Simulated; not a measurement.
# C₃HF₅O: one molecule under many settings, part 2 of 2

Gaussian basis; the settings change from run to run.

## (7) RPBE/STO-3G

Set apart from the defaults: atoms shaken by 0.15 Å, D3(BJ) dispersion.

The input, in.yaml:

```yaml
crystal:
  periodic: [false, false, false]
  atoms:
    - {symbol: O, position_ang: [0.434931, -1.820929, -0.931823]}
    - {symbol: C, position_ang: [0.237303, -0.763807, -0.079671]}
    - {symbol: C, position_ang: [0.353715, 0.686616, -0.763212]}
    - {symbol: F, position_ang: [1.178751, 0.448070, -2.012585]}
    - {symbol: F, position_ang: [0.897837, 1.429063, -0.039678]}
    - {symbol: C, position_ang: [-0.483032, -0.470795, 1.220044]}
    - {symbol: F, position_ang: [-1.285247, 0.640555, 0.942741]}
    - {symbol: F, position_ang: [-1.431362, -1.353287, 1.719176]}
    - {symbol: F, position_ang: [0.421234, -0.090130, 2.239369]}
    - {symbol: H, position_ang: [-0.479952, 1.326232, -1.576280]}
basis:
  gaussian: {orbitals: STO-3G}
hamiltonian: {xc: {name: RPBE}, dispersion: d3bj}
output: {forces: true}
```

On the command line:

```
$ dft run in.yaml --threads 4 --pin off --events-out ev --progress --plain --max-ram 11315MiB
```

The program printed, shortened:

```text
Functional definition: RPBE
  name "RPBE"
  cite "Hammer, Hansen & Nørskov, Phys. Rev. B 59, 7413 (1999) doi:10.1103/PhysRevB.59.7413"
  cite "Perdew, Burke & Ernzerhof, Phys. Rev. Lett. 77, 3865 (1996) doi:10.1103/PhysRevLett.77.3865"
[...]
678 factors; integrals over basis functions are off by at most 3.5e-5 eV
[...]
mean field -18489.67544736 eV, -679.4830399385 hartree, gradient 1.1e-5 eV, S^2 0.000000; 2 other end points of the search recorded, 0 dependent functions left out
[...]
reference -18489.67545945 eV, -679.4830403828 hartree; 36, 36 occupied and 10, 10 virtual orbitals, 678 factors
Total energy: -18490.59453184 eV, -679.5168156699 hartree
Atom 0 at     0.434931    -1.820929    -0.931823 Å, force    -0.768696     3.676320     4.328490 eV/Å
Atom 1 at     0.237303    -0.763807    -0.079671 Å, force     0.251291    -4.645762    -6.825483 eV/Å
Atom 2 at     0.353715     0.686616    -0.763212 Å, force    -6.965211    -8.430535   -16.038387 eV/Å
Atom 3 at     1.178751     0.448070    -2.012585 Å, force     0.373470    -0.450957     1.023768 eV/Å
Atom 4 at     0.897837     1.429063    -0.039678 Å, force     8.326853    12.087192    11.493992 eV/Å
Atom 5 at    -0.483032    -0.470795     1.220044 Å, force    -0.903093    -0.308214     2.719570 eV/Å
Atom 6 at    -1.285247     0.640555     0.942741 Å, force    -0.715470     1.985598    -0.637903 eV/Å
Atom 7 at    -1.431362    -1.353287     1.719176 Å, force    -0.231779    -1.889677     0.590027 eV/Å
Atom 8 at     0.421234    -0.090130     2.239369 Å, force     0.458413    -0.161793     0.371894 eV/Å
Atom 9 at    -0.479952     1.326232    -1.576280 Å, force     0.174223    -1.862172     2.974033 eV/Å
Dipole moment:    -0.108590     0.179390     0.260727 e Å
```

Wall time 1.1 s (4 threads of Arm Neoverse V1, shared host).

Largest force 19.412 eV/Å, dipole 1.61 D.

## (8) PBE0/x2c-TZVPPall

Options: atoms shaken by 0.08 Å.

The input, in.yaml:

```yaml
crystal:
  periodic: [false, false, false]
  atoms:
    - {symbol: O, position_ang: [0.385095, -1.675414, -0.653123]}
    - {symbol: C, position_ang: [0.247551, -0.601794, -0.266331]}
    - {symbol: C, position_ang: [0.502705, 0.806086, -1.043806]}
    - {symbol: F, position_ang: [1.311476, 0.493989, -1.802619]}
    - {symbol: F, position_ang: [0.911529, 1.694224, -0.076974]}
    - {symbol: C, position_ang: [-0.611040, -0.315114, 1.119192]}
    - {symbol: F, position_ang: [-1.457106, 0.772028, 1.056972]}
    - {symbol: F, position_ang: [-1.096054, -1.666221, 1.519864]}
    - {symbol: F, position_ang: [0.382712, -0.047248, 2.027023]}
    - {symbol: H, position_ang: [-0.451172, 0.968875, -1.532729]}
basis:
  gaussian: {orbitals: x2c-TZVPPall}
hamiltonian: {xc: {name: PBE0}}
```

Launched as before.

The program printed:

```text
Functional definition: PBE0
  name "PBE0"
  cite "Adamo & Barone, J. Chem. Phys. 110, 6158 (1999) doi:10.1063/1.478522"
  cite "Perdew, Burke & Ernzerhof, Phys. Rev. Lett. 77, 3865 (1996) doi:10.1103/PhysRevLett.77.3865"
  parent pbe
  parameter a = 0.25
  parameter kappa = 0.804
  parameter beta = 0.06672455060314922
  exchange = (1 - a)*pbe_x(kappa = kappa, mu = beta*pi^2/3) + a*exact_x
  correlation = pbe_c(beta = beta)
1530 factors; their error is unknown
mean field evaluation 1: about -18754.2915 eV, gradient 6.0e1 eV
mean field evaluation 2: about -18743.4994 eV, gradient 1.0e2 eV
mean field evaluation 4: about -18759.4536 eV, gradient 5.2e0 eV
mean field evaluation 8: about -18759.4918 eV, gradient 1.5e-1 eV
mean field evaluation 16: about -18759.5479 eV, gradient 2.2e-4 eV
mean field -18759.54787885 eV, -689.4006688696 hartree, gradient 4.1e-5 eV, S^2 0.000000; 0 other end points of the search recorded, 0 dependent functions left out
reference -18759.54789926 eV, -689.4006696195 hartree; 36, 36 occupied and 257, 257 virtual orbitals, 1530 factors
Total energy: -18759.54789926 eV, -689.4006696195 hartree
Relativity: scalar
```

Run time: 4.4 s. Hardware: 4 threads of Arm Neoverse V1, shared host; peak memory 0.69 GiB.

## (9) PBE-QIDH/x2c-TZVPPall

Set apart from the defaults: atoms shaken by 0.03 Å, density fitting with cc-pVTZ-jkfit, finite nuclei.

The input, in.yaml:

```yaml
crystal:
  periodic: [false, false, false]
  atoms:
    - {symbol: O, position_ang: [0.341412, -1.680242, -0.700386]}
    - {symbol: C, position_ang: [0.124923, -0.597858, -0.243004]}
    - {symbol: C, position_ang: [0.471577, 0.658042, -1.031531]}
    - {symbol: F, position_ang: [1.302317, 0.436184, -2.018312]}
    - {symbol: F, position_ang: [1.075926, 1.520322, -0.167840]}
    - {symbol: C, position_ang: [-0.509572, -0.386055, 1.104337]}
    - {symbol: F, position_ang: [-1.505034, 0.599819, 1.056320]}
    - {symbol: F, position_ang: [-1.176823, -1.481801, 1.465025]}
    - {symbol: F, position_ang: [0.356731, -0.239307, 2.032317]}
    - {symbol: H, position_ang: [-0.438809, 1.141061, -1.410755]}
basis:
  gaussian: {orbitals: x2c-TZVPPall, fitting: {mean_field: cc-pVTZ-jkfit}, nuclear_model: gaussian}
hamiltonian: {xc: {name: PBE-QIDH}}
output: {forces: true}
```

The command is unchanged.

The program printed, shortened:

```text
Functional definition: PBE-QIDH
  name "PBE-QIDH"
  cite "Brémond, Sancho-García, Pérez-Jiménez & Adamo, J. Chem. Phys. 141, 031101 (2014) doi:10.1063/1.4890314"
  cite "Perdew, Burke & Ernzerhof, Phys. Rev. Lett. 77, 3865 (1996) doi:10.1103/PhysRevLett.77.3865"
[...]
741 factors; integrals over basis functions are off by at most 8.3e-1 eV
[...]
mean field -18739.74476592 eV, -688.6729178923 hartree, gradient 5.8e-6 eV, S^2 0.000000; 0 other end points of the search recorded, 0 dependent functions left out
9 core orbitals not correlated: weight in the atoms' cores, before any rotation towards them, 1.000 or more for the frozen orbitals, at most 0.000 for the correlated occupied ones
reference -18739.74477391 eV, -688.6729181861 hartree; 27, 27 occupied and 257, 257 virtual orbitals, 741 factors
second order -58.44192999 eV of doubles, -0.00000000 eV of singles
[...]
Relativity: scalar
Atom 0 at     0.341412    -1.680242    -0.700386 Å, force    -0.261301     0.245755     0.585971 eV/Å
Atom 1 at     0.124923    -0.597858    -0.243004 Å, force     0.746401    -0.049349    -1.791821 eV/Å
Atom 2 at     0.471577     0.658042    -1.031531 Å, force    -0.533936     1.122069     0.816426 eV/Å
Atom 3 at     1.302317     0.436184    -2.018312 Å, force     0.295603    -0.529994    -0.461028 eV/Å
Atom 4 at     1.075926     1.520322    -0.167840 Å, force    -0.224723    -0.129156    -0.093064 eV/Å
Atom 5 at    -0.509572    -0.386055     1.104337 Å, force    -3.681225    -1.101254     0.468502 eV/Å
Atom 6 at    -1.505034     0.599819     1.056320 Å, force     2.442208    -1.010468     0.101860 eV/Å
Atom 7 at    -1.176823    -1.481801     1.465025 Å, force    -0.192394    -0.066118    -0.614805 eV/Å
Atom 8 at     0.356731    -0.239307     2.032317 Å, force     1.173591     1.655385     0.904950 eV/Å
Atom 9 at    -0.438809     1.141061    -1.410755 Å, force     0.235776    -0.136870     0.083009 eV/Å
Dipole moment:    -0.151425     0.235388    -0.111087 e Å
```

Wall time 17 s (4 threads of Arm Neoverse V1, shared host); peak memory 0.8 GiB.

Largest force 3.871 eV/Å, dipole 1.45 D.

## (10) SPW92/def2-SVP

The input, in.yaml:

```yaml
crystal:
  periodic: [false, false, false]
  atoms:
    - {symbol: O, position_ang: [0.370167, -1.695226, -0.699959]}
    - {symbol: C, position_ang: [0.141679, -0.613336, -0.265423]}
    - {symbol: C, position_ang: [0.466728, 0.679221, -1.030808]}
    - {symbol: F, position_ang: [1.305201, 0.401416, -2.033285]}
    - {symbol: F, position_ang: [1.056675, 1.558154, -0.190642]}
    - {symbol: C, position_ang: [-0.548647, -0.428873, 1.109913]}
    - {symbol: F, position_ang: [-1.433964, 0.571723, 1.040736]}
    - {symbol: F, position_ang: [-1.183032, -1.530235, 1.466075]}
    - {symbol: F, position_ang: [0.352069, -0.131634, 2.042013]}
    - {symbol: H, position_ang: [-0.443677, 1.137591, -1.435624]}
basis:
  gaussian: {orbitals: def2-SVP}
hamiltonian: {xc: {name: SPW92}}
output: {forces: true}
```

The command is unchanged.

The program printed, shortened:

```text
Functional definition: SPW92
  name "SPW92"
  cite "Dirac, Proc. Camb. Phil. Soc. 26, 376 (1930) doi:10.1017/S0305004100016108"
  cite "Slater, Phys. Rev. 81, 385 (1951) doi:10.1103/PhysRev.81.385"
  cite "Perdew & Wang, Phys. Rev. B 45, 13244 (1992) doi:10.1103/PhysRevB.45.13244"
[...]
1415 factors; their error is unknown
[...]
mean field -18615.46074024 eV, -684.1055641912 hartree, gradient 2.0e-5 eV, S^2 0.000000; 0 other end points of the search recorded, 0 dependent functions left out
[...]
reference -18615.46075694 eV, -684.1055648049 hartree; 36, 36 occupied and 95, 95 virtual orbitals, 1415 factors
Total energy: -18615.46075694 eV, -684.1055648049 hartree
Atom 0 at     0.370167    -1.695226    -0.699959 Å, force     0.200598    -0.778387    -0.352457 eV/Å
Atom 1 at     0.141679    -0.613336    -0.265423 Å, force    -0.296014     0.900290     0.453612 eV/Å
Atom 2 at     0.466728     0.679221    -1.030808 Å, force     0.924470    -0.198632     0.289273 eV/Å
Atom 3 at     1.305201     0.401416    -2.033285 Å, force    -0.178669    -0.092908     0.183211 eV/Å
Atom 4 at     1.056675     1.558154    -0.190642 Å, force    -0.180749    -0.223643     0.015086 eV/Å
Atom 5 at    -0.548647    -0.428873     1.109913 Å, force     0.050909     0.094846     0.028032 eV/Å
Atom 6 at    -1.433964     0.571723     1.040736 Å, force     0.125399    -0.037392    -0.090248 eV/Å
Atom 7 at    -1.183032    -1.530235     1.466075 Å, force     0.102614     0.038977    -0.115294 eV/Å
Atom 8 at     0.352069    -0.131634     2.042013 Å, force    -0.048339     0.007294    -0.163134 eV/Å
Atom 9 at    -0.443677     1.137591    -1.435624 Å, force    -0.700217     0.289557    -0.248080 eV/Å
Dipole moment:    -0.236568     0.205470    -0.084947 e Å
```

It took 0.95 s on 4 threads of Arm Neoverse V1, shared host.

Largest force 1.051 eV/Å, dipole 1.56 D.

## (11) All runs side by side

| level | charge | multiplicity | geometry | functions | energy (eV) | time |
| --- | --- | --- | --- | --- | --- | --- |
| wB97/6-31G | 0 | 1 | shaken | 83 | -18737.622 | 12 s |
| revPBE0/STO-3G | -1 | 2 | relaxed | 46 | -18483.094 | 1.4 s |
| revPBE0/6-31G | 0 | 1 | shaken | 83 | -18755.996 | 1.5 s |
| B3LYP5/6-31++G** | 0 | 1 | relaxed | 177 | -18751.071 | 3.2 s |
| B3LYP5/aug-cc-pVDZ | 0 | 1 | relaxed, point charge | 216 | -18752.841 | 4.3 s |
| RPBE/STO-3G | 0 | 1 | shaken | 46 | -18490.595 | 1.1 s |
| PBE0/x2c-TZVPPall | 0 | 1 | shaken | 293 | -18759.548 | 4.4 s |
| PBE-QIDH/x2c-TZVPPall | 0 | 1 | shaken | 293 | -18759.225 | 17 s |
| SPW92/def2-SVP | 0 | 1 | relaxed | 131 | -18615.461 | 0.95 s |

## (12) What came out

This closing draws on all 2 parts.

```
                                         quantity                        value
                                             runs                            9
                                         quickest       SPW92/def2-SVP, 0.95 s
                                          slowest  PBE-QIDH/x2c-TZVPPall, 17 s
spread of total energies, same state and geometry                     135.6 eV
```

What this shows: Run time spans a factor of 18, from SPW92/def2-SVP to PBE-QIDH/x2c-TZVPPall. The jobs differ in tasks and options as well as level. The totals spread over 136 eV; they can't be compared across methods or bases. At the PBE0-D4/def2-TZVP geometry and in the same state, the sound runs without point charges leave forces up to 1.05 eV/Å (SPW92/def2-SVP), against 49.8 eV/Å where the atoms were moved.
